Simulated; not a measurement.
# MgGeP2: one candidate structure, part 2 of 2

Aim: relax MgGeP2 from this start, structure listed in a database for this formula (I-42d, No. 122), and see where it ends.

DFT PBE, scalar-relativistic, plane waves, PAW. Earlier steps stand in the parts before.

### 4 Variant: n_extra_bands 4

Input file input.yaml:

```yaml
crystal:
  lattice:
    - [-2.9008756816, 2.9008756816, 5.3678149579]
    - [2.9008756816, -2.9008756816, 5.3678149579]
    - [2.9008756816, 2.9008756816, -5.3678149579]
  atoms:
    - { symbol: Mg, position: [0.5, 0.5, 0.0] }
    - { symbol: Mg, position: [0.25, 0.75, 0.5] }
    - { symbol: Ge, position: [0.0, 0.0, 0.0] }
    - { symbol: Ge, position: [0.75, 0.25, 0.5] }
    - { symbol: P, position: [0.875, 0.9036343716, 0.5286343716] }
    - { symbol: P, position: [0.375, 0.3463656284, 0.4713656284] }
    - { symbol: P, position: [0.0963656284, 0.625, 0.9713656284] }
    - { symbol: P, position: [0.6536343716, 0.125, 0.0286343716] }
basis:
  ecutwfc: 420
kpoints:
  mp_grid: { grid: [8, 8, 8] }
hamiltonian:
  xc: pbe
scf:
  occupations: { method: gaussian, width: 0.02 }
  n_extra_bands: 4
output:
  forces: true
  eigenvalues: true
  stress: true
```

Run with:

```sh
$ dft run input.yaml --threads 1 --pin off --max-ram 2560MiB --backend cpu --events-out ev --progress --plain --runs-dir out
```

What it wrote, cut to the lines that bear on the results:

```text
Warning: RAYON_NUM_THREADS=1 ignored (pool sized by the plan → 1); use --threads N
scf.n_extra_bands = 4 over 34 filled bands (N_el = 68.0): the run solves 38 bands
[...]
Pseudopotentials: kind: paw
Pseudopotential: Mg, paw, valence charge 10, recommended cutoff 420 eV (normal), Mg.paw
Pseudopotential: Ge, paw, valence charge 14, recommended cutoff 420 eV (normal), Ge.paw
Pseudopotential: P, paw, valence charge 5, recommended cutoff 420 eV (normal), P.paw
Functional definition: PBE
[...]
Crystal: 8 atoms, lattice volume = 180.682 Å³
Basis set: ecut = 420 eV, 3537 PW (Γ), exchange–correlation on 96×96×96 points (8 copies of the dense FFT grid, shifted against one another)
Bands: 38, of which v1, the nominal top of the filled ones, is band 34 counted from 1 (33 counted from 0)
Symmetry: 8 space group operations
Space group: I-42d (ITA 122), of the structure as read, at distance tolerance 5.7e-5 Å
[...]
SCF iter   7: F=-15462.926957 eV  HF=-15462.926957 eV  |F-HF|=7.63e-9  |Δ(HF+E_count)|=   1.19e-7  Δρ=4.10e-6  dr2=2.56e-8  ethr=1.47e-10  ⟨swp⟩=6.5  Hψ=9579  notcnv=0
[...]
SCF converged after 7 iterations
Free energy (F): -15462.926957 eV
[...]
E sigma→0 (E₀):  -15462.926957 eV
Fermi energy:    6.249123 eV
[...]
--- Forces (eV/Å), atoms counted from 1 ---
  atom   1  Mg     0.00000000    -0.00000000     0.00000000
  atom   2  Mg     0.00000000     0.00000000     0.00000000
  atom   3  Ge     0.00000000    -0.00000000     0.00000000
  atom   4  Ge     0.00000000    -0.00000000     0.00000000
  atom   5  P     -0.00128040     0.00000000     0.00000000
  atom   6  P      0.00128040    -0.00000000     0.00000000
  atom   7  P      0.00000000     0.00128040     0.00000000
  atom   8  P      0.00000000    -0.00128040    -0.00000000
[...]
--- Stress (GPa, compression-positive) ---
       -0.010597      -0.000000      -0.000000
       -0.000000      -0.010597       0.000000
       -0.000000       0.000000       0.008929
  P = ⅓ Tr σ = -0.0041 GPa (-0.041 kbar)
--- Band table (eV; the first three rows and the last of 59) ---
[...]
```

Run time: 41 s. Hardware: 1 thread of Arm Neoverse V1, shared host; peak memory 0.57 GiB.

| run | ending | energy change | pressure (GPa) | gap (eV) | force (eV/Å) | cycles | time |
| --- | --- | --- | --- | --- | --- | --- | --- |
| step 3 | converged | 0 | 0.0 | 1.53 | 0.00 | - | 4.2 min |
| variant | converged | 0.0 meV/atom | 0.0 | 1.53 | 0.00 | 7 | 41 s |

With the changed band count the energy agrees within 0.5 meV/atom.

### 5 Results

This closing draws on all 2 parts. Changes of volume or cell count from the first structure of part 1.

Formation energies count from the elements, computed with the same settings in runs not shown here.

```
                          quantity                                                                       value
               cell (conventional)  a = 5.802 Å, b = 5.802 Å, c = 10.736 Å, α = 90.00°, β = 90.00°, γ = 90.00°
                       space group                                                             I-42d (No. 122)
                            volume                                                               22.59 Å³/atom
                   gap on the mesh                                                                     1.53 eV
formation energy from the elements                                                              -0.333 eV/atom
```

The space group stayed I-42d, and from the first guess the volume went from 22.02 to 22.59 Å³/atom. With -0.33 eV/atom it lies under the elements, which doesn't yet make it stable against other compounds of them.

The gaps are Kohn-Sham values of a semilocal functional, not quasiparticle or optical gaps. Such gaps usually fall short of the measured ones.
